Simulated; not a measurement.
**SiC: optics and band edges**

Aim: levels on a fine mesh, and what follows from them: optical spectra of independent particles, band edges or the Fermi surface. Runs: cell and atoms relaxed (PAW); reference run (PAW); unstrained (PAW); all lengths changed by -0.5 % (PAW); all lengths changed by +0.5 % (PAW); z strained by -0.5 %, x and y held (PAW); z strained by +0.5 %, x and y held (PAW); equal xy, yz and zx engineering shears of -0.5 % (PAW); equal xy, yz and zx engineering shears of +0.5 % (PAW).

Computed with an electronic-structure code (DFT LDA, frozen-core PAW, scalar-relativistic unless said, unless a step's input says otherwise).

### Step 1. Starting point

Symmetry: P6_3mc, No. 186, hexagonal system. The conventional cell has a = 3.076 Å, b = 3.076 Å, c = 5.048 Å, α = 90.00°, β = 90.00°, γ = 120.00°. Si (site symmetry 3m) is surrounded by 4 C at 1.87 to 1.94 Å. C (site symmetry 3m) is surrounded by 4 Si at 1.87 to 1.94 Å.

Coordinates:

```
CELL_PARAMETERS angstrom
3.07600 0.00000 0.00000
-1.53800 2.66389 0.00000
0.00000 0.00000 5.04800
ATOMIC_POSITIONS crystal
Si 0.33333 0.66667 0.00000
Si 0.66667 0.33333 0.50000
C 0.33333 0.66667 0.38500
C 0.66667 0.33333 0.88500
```

Cartesian axes are those of the input's lattice vectors. The structure goes back to a database entry.

### Step 2. Cell and atoms relaxed, PAW

input.yaml reads:

```yaml
crystal:
  lattice:
    - [3.07599999998, 0.0, 0.0]
    - [-1.53799999999, 2.66389414203, 0.0]
    - [0.0, 0.0, 5.048]
  atoms:
    - { symbol: Si, position: [0.333333333333, 0.666666666667, 0.0] }
    - { symbol: Si, position: [0.666666666667, 0.333333333333, 0.5] }
    - { symbol: C, position: [0.333333333333, 0.666666666667, 0.385] }
    - { symbol: C, position: [0.666666666667, 0.333333333333, 0.885] }
kpoints:
  mp_grid: { grid: [12, 12, 6] }
scf:
  occupations: { method: fermi_dirac, width: 0.1 }
hamiltonian:
  xc: lda
  pseudopotentials: { kind: paw }
relax:
  f_tol: 0.002
  max_steps: 80
  cell: {}
output:
  forces: true
  stress: true
```

Command:

```
dft run input.yaml --threads 2 --pin off --max-ram 6144MiB --backend cpu --events-out ev --progress --plain --runs-dir out
```

Log, shortened:

```text
[...]
Pseudopotentials: kind: paw
Pseudopotential: Si, paw, valence charge 4, recommended cutoff 420 eV (normal), Si.paw
Pseudopotential: C, paw, valence charge 4, recommended cutoff 420 eV (normal), C.paw
Functional definition: SPW92
[...]
Crystal: 4 atoms, lattice volume = 41.364 Å³
Basis set: ecut = 420 eV, 785 PW (Γ)
Bands: 12, of which v1, the nominal top of the filled ones, is band 8 counted from 1 (7 counted from 0)
Symmetry: 12 space group operations
Space group: P63mc (ITA 186), of the structure as read, at distance tolerance 3.5e-5 Å
k-points: 76 of 864 (time reversal used)
[...]
relax step   3: F+E_penalty+E_count = -1704.39027913 eV  Δ(F+E_penalty+E_count) = -1.360e-2 eV  max|allowed force component| = 1.642e-1 eV/Å  Δτ_max = 0.0129 Å  P = +1.235 GPa  Ω = 40.379 Å³  energy of the carried Pulay correction = +2.450e-3 eV  (5 SCF iters, dr2 threshold 4.00e-7 eV, accepted)
[...]
relax step   4: F+E_penalty+E_count = -1704.39429455 eV  Δ(F+E_penalty+E_count) = -4.015e-3 eV  max|allowed force component| = 2.013e-3 eV/Å  Δτ_max = 0.0023 Å  P = +0.040 GPa  Ω = 40.583 Å³  energy of the carried Pulay correction = +1.936e-3 eV  (4 SCF iters, dr2 threshold 4.00e-7 eV, accepted)
[...]
SCF iter   3: F=—  HF=-1704.394277 eV  |F-HF|=—  |Δ(HF+E_count)|=   4.02e-8  Δρ=1.56e-5  dr2=3.82e-8  ethr=1.71e-10  ⟨swp⟩=4.8  Hψ=3246  notcnv=0
```

### Step 3. The log goes on: cell and atoms relaxed by PAW

The log, continued:

```text
SCF iter   4: F=-1704.394277 eV  HF=-1704.394277 eV  |F-HF|=1.36e-10  |Δ(HF+E_count)|=   1.14e-9  Δρ=1.69e-6  dr2=3.79e-10  ethr=1.71e-10  ⟨swp⟩=4.0  Hψ=3032  notcnv=0
SCF 5 converged in 4 iterations: F = -1704.394277 eV  dr2 = 3.79e-10
relax step   5: F+E_penalty+E_count = -1704.39427692 eV  Δ(F+E_penalty+E_count) = +1.763e-5 eV  max|allowed force component| = 1.165e-3 eV/Å  Δτ_max = 0.0002 Å  P = -0.006 GPa  Ω = 40.591 Å³  energy of the carried Pulay correction = +1.915e-3 eV  (4 SCF iters, dr2 threshold 2.74e-8 eV, accepted)
Initial wavefunctions: pseudopotential atomic-orbital guess (no wavefunctions were taken with the density)
iter 1 solved again at ethr=5.03e-8 eV; its pass at ethr=3.10e-3 eV (dr2=8.05e-6 eV) is discarded
SCF iter   1: F=—  HF=-1704.392529 eV  |F-HF|=—  |Δ(HF+E_count)|=         —  Δρ=9.49e-5  dr2=5.76e-7  ethr=5.03e-8  ⟨swp⟩=3.1  Hψ=8638  notcnv=0
preconditioner: auto → none  [insulator: Δε(μ)=2.131 eV  Ē_g=11.935 eV  σ=0.100 eV  W_gap=1.00  n_scr=2 (ndim 8)  ℏωp=23.3 eV  f_vac=0.000  D(μ)=0.00/eV (n_scr^D=0)  ε∞_Penn≈4.8]
SCF iter   2: F=—  HF=-1704.392531 eV  |F-HF|=—  |Δ(HF+E_count)|=   1.39e-6  Δρ=4.58e-5  dr2=1.18e-7  ethr=3.60e-9  ⟨swp⟩=2.8  Hψ=1514  notcnv=0
SCF iter   3: F=—  HF=-1704.392531 eV  |F-HF|=—  |Δ(HF+E_count)|=   7.99e-8  Δρ=1.38e-5  dr2=2.00e-8  ethr=7.37e-10  ⟨swp⟩=2.1  Hψ=1513  notcnv=0
SCF iter   4: F=—  HF=-1704.392531 eV  |F-HF|=—  |Δ(HF+E_count)|=   2.78e-9  Δρ=7.79e-7  dr2=6.63e-11  ethr=1.25e-10  ⟨swp⟩=2.1  Hψ=1409  notcnv=0
SCF iter   5: F=-1704.392531 eV  HF=-1704.392531 eV  |F-HF|=2.27e-13  |Δ(HF+E_count)|=  1.43e-11  Δρ=4.66e-8  dr2=6.86e-13  ethr=1.00e-12  ⟨swp⟩=4.0  Hψ=3038  notcnv=0
SCF 6 converged in 5 iterations: F = -1704.392531 eV  dr2 = 6.86e-13
relax step   6: F+E_penalty+E_count = -1704.39253074 eV  Δ(F+E_penalty+E_count) = +1.746e-3 eV  max|allowed force component| = 1.213e-3 eV/Å  Δτ_max = 0.0000 Å  P = -0.076 GPa  Ω = 40.591 Å³  stress off target by 8.49e-2 GPa  SCF on the basis re-selected at this cell (its energy is not comparable with the rows above)  (5 SCF iters)
basis re-selected at this cell: Δ(F+E_penalty+E_count) = +1.746e-3 eV, ΔP = -0.070 GPa vs the last step (what re-selecting the basis moved, of the pressure what is left beyond the Pulay correction that the steps carried, after the strain that the cell walked since its last selection, with what the two solves' SCF thresholds leave and, on support functions, any second-order correction that the steps lacked; it is no measure of the basis error at this ecutwfc). This SCF's stress stands 8.49e-2 GPa from its target on what of the cell is left free (relax.cell.stress_tol is 5.00e-2 GPa) and its largest allowed force component is 1.21e-3 eV/Å (relax.f_tol is 2.00e-3 eV/Å): not within both, so this SCF does not close the relaxation
Crystal: 4 atoms, lattice volume = 40.578 Å³
iter 1 solved again at ethr=2.54e-8 eV; its pass at ethr=3.10e-3 eV (dr2=4.06e-6 eV) is discarded
SCF iter   1: F=—  HF=-1704.392569 eV  |F-HF|=—  |Δ(HF+E_count)|=         —  Δρ=8.99e-5  dr2=3.97e-6  ethr=2.54e-8  ⟨swp⟩=1.0  Hψ=5489  notcnv=0
preconditioner: auto → none  [insulator: Δε(μ)=2.132 eV  Ē_g=11.938 eV  σ=0.100 eV  W_gap=1.00  n_scr=2 (ndim 8)  ℏωp=23.3 eV  f_vac=0.000  D(μ)=0.00/eV (n_scr^D=0)  ε∞_Penn≈4.8]
SCF iter   2: F=—  HF=-1704.392567 eV  |F-HF|=—  |Δ(HF+E_count)|=   1.26e-6  Δρ=2.35e-5  dr2=1.88e-7  ethr=2.48e-8  ⟨swp⟩=2.0  Hψ=1505  notcnv=0
SCF iter   3: F=-1704.392567 eV  HF=-1704.392567 eV  |F-HF|=7.01e-9  |Δ(HF+E_count)|=   6.49e-8  Δρ=6.21e-6  dr2=1.36e-8  ethr=1.13e-10  ⟨swp⟩=5.0  Hψ=3317  notcnv=0
SCF 7 converged in 3 iterations: F = -1704.392567 eV  dr2 = 1.36e-8
relax step   7: F+E_penalty+E_count = -1704.39256741 eV  Δ(F+E_penalty+E_count) = -3.667e-5 eV  max|allowed force component| = 8.369e-5 eV/Å  Δτ_max = 0.0000 Å  P = +0.000 GPa  Ω = 40.578 Å³  energy of the carried Pulay correction = +3.335e-5 eV  (3 SCF iters, dr2 threshold 1.80e-8 eV, accepted)
iter 1 solved again at ethr=3.95e-8 eV; its pass at ethr=3.10e-3 eV (dr2=6.33e-6 eV) is discarded
SCF iter   1: F=—  HF=-1704.392532 eV  |F-HF|=—  |Δ(HF+E_count)|=         —  Δρ=6.52e-6  dr2=1.34e-8  ethr=3.95e-8  ⟨swp⟩=3.1  Hψ=8665  notcnv=0
preconditioner: auto → none  [insulator: Δε(μ)=2.131 eV  Ē_g=11.938 eV  σ=0.100 eV  W_gap=1.00  n_scr=2 (ndim 8)  ℏωp=23.3 eV  f_vac=0.000  D(μ)=0.00/eV (n_scr^D=0)  ε∞_Penn≈4.8]
SCF iter   2: F=—  HF=-1704.392534 eV  |F-HF|=—  |Δ(HF+E_count)|=   2.07e-6  Δρ=2.98e-6  dr2=2.50e-9  ethr=8.39e-11  ⟨swp⟩=2.2  Hψ=1491  notcnv=0
SCF iter   3: F=-1704.392534 eV  HF=-1704.392534 eV  |F-HF|=5.46e-12  |Δ(HF+E_count)|=  8.84e-10  Δρ=2.53e-7  dr2=1.40e-11  ethr=1.00e-12  ⟨swp⟩=3.3  Hψ=3997  notcnv=0
SCF 8 converged in 3 iterations: F = -1704.392534 eV  dr2 = 1.40e-11
relax step   8: F+E_penalty+E_count = -1704.39253423 eV  Δ(F+E_penalty+E_count) = +3.318e-5 eV  max|allowed force component| = 7.563e-5 eV/Å  Δτ_max = 0.0000 Å  P = +0.000 GPa  Ω = 40.578 Å³  stress off target by 5.44e-4 GPa  SCF on the basis re-selected at this cell (its energy is not comparable with the rows above)  (3 SCF iters)
basis re-selected at this cell: Δ(F+E_penalty+E_count) = +3.318e-5 eV, ΔP = -0.000 GPa vs the last step (what re-selecting the basis moved, of the pressure what is left beyond the Pulay correction that the steps carried, after the strain that the cell walked since its last selection, with what the two solves' SCF thresholds leave and, on support functions, any second-order correction that the steps lacked; it is no measure of the basis error at this ecutwfc). This SCF's stress stands 5.44e-4 GPa from its target on what of the cell is left free (relax.cell.stress_tol is 5.00e-2 GPa) and its largest allowed force component is 7.56e-5 eV/Å (relax.f_tol is 2.00e-3 eV/Å): within both
SCF converged after 3 iterations
Free energy (F): -1704.392534 eV
Harris-Foulkes:  -1704.392534 eV  (|F-HF|=5.46e-12)
Internal energy: -1704.392534 eV  (E = F + TS)
E sigma→0 (E₀):  -1704.392534 eV
Entropy (-TS):   -0.000001 eV (-0.000 meV/atom)
Fermi energy:    10.780479 eV
--- Per-component energies (eV) ---
  E_band       = 57.307979
  E_kinetic    = 273.698717
  E_local      = -211.943969  (includes V_loc(G=0)·N_el)
  E_nonlocal   = 108.324819
  E_hartree    = 64.079566
  E_xc         = -210.217013
  E_vxc        = -219.762713  (∫ρ·V_xc dr)
  E_paw        = -1156.144965  (= ΣΔE_a)
  E_vpaw       = -21.168073  (= ΣTr[D̂ρ^β])
  E_aug_tail   = 0.000030  (compensation charges beyond the density's cutoff)
  E_ewald      = -572.484044
  E_core_change = 0.294326  (= ΣΔE_core)
  E_smearing   = -0.000001  (= −TS)
  E_closure    = -0.000000  (closes the sum)
  Σ components = -1704.392534   (vs F -1704.392534, Δ=0.00e0)
--- Forces (eV/Å), atoms counted from 1 ---
  atom   1  Si    -0.00000000    -0.00000000    -0.00007778
  atom   2  Si     0.00000000     0.00000000    -0.00007778
  atom   3  C     -0.00000000    -0.00000000     0.00007348
  atom   4  C      0.00000000     0.00000000     0.00007348
  max |Σ_I F_I| component: 8.61e-6 eV/Å
--- Stress (GPa, compression-positive) ---
        0.000544      -0.000000      -0.000000
        0.000000       0.000544       0.000000
       -0.000000       0.000000      -0.000374
  P = ⅓ Tr σ = 0.0002 GPa (0.002 kbar)
--- Relaxed structure (6 steps of the walk, 6 accepted, 2 SCFs on fresh bases) ---
  F+E_penalty+E_count = -1704.39253423 eV   max|allowed force component| = 7.563e-5 eV/Å   (the final SCF, on the basis selected at the relaxed cell)
  cell:  # Å, volume = 40.5780 Å³
    - [3.0563617626099453, 4.567949937811503e-34, 2.2839749689057514e-34]
    - [-1.5281808813049726, 2.646886929575597, -1.1419874844528757e-34]
    - [3.7482137981460905e-34, 0.0, 5.015913448161005]
  atoms:
    - { symbol: Si, position: [0.3333333333333334, 0.6666666666666669, 0.004595637080141458] }
    - { symbol: Si, position: [0.6666666666666669, 0.3333333333333334, 0.5045956370801415] }
    - { symbol: C, position: [0.3333333333333334, 0.6666666666666669, 0.38040436291985863] }
    - { symbol: C, position: [0.6666666666666669, 0.3333333333333334, 0.8804043629198585] }
```

It took 12 s on 2 threads of Arm Neoverse V1, shared host; peak memory 0.34 GiB.

Relaxation path:

```
step  energy from step 1 (eV/cell)  largest force component (eV/Å)  pressure (GPa)  volume (Å³)
   1                        0.0000                          0.7326           -3.98        41.36
   2                       -0.0298                          0.4333           -1.81        40.95
   3                       -0.0434                          0.1642            1.24        40.38
   4                       -0.0474                          0.0020            0.04        40.58
   5                       -0.0474                          0.0012           -0.01        40.59
   6                       -0.0457                          0.0012           -0.08        40.59
   7                       -0.0457                          0.0001            0.00        40.58
   8                       -0.0457                          0.0001            0.00        40.58
```

Step 1 is the start. Steps 6, 8 repeat the geometry before on a plane-wave basis chosen anew for that cell, so the energy can jump there without any move; the table keeps such jumps.

| input's cell | before | after | change |
| --- | --- | --- | --- |
| a (Å) | 3.076 | 3.056 | -0.6 % |
| b (Å) | 3.076 | 3.056 | -0.6 % |
| c (Å) | 5.048 | 5.016 | -0.6 % |
| volume (Å³/atom) | 10.34 | 10.14 | -1.9 % |

The largest move, 0.02 Å, apart from the change of the cell, is shared by several atoms, C4 among them.

(Part 1 of 3 ends here.)
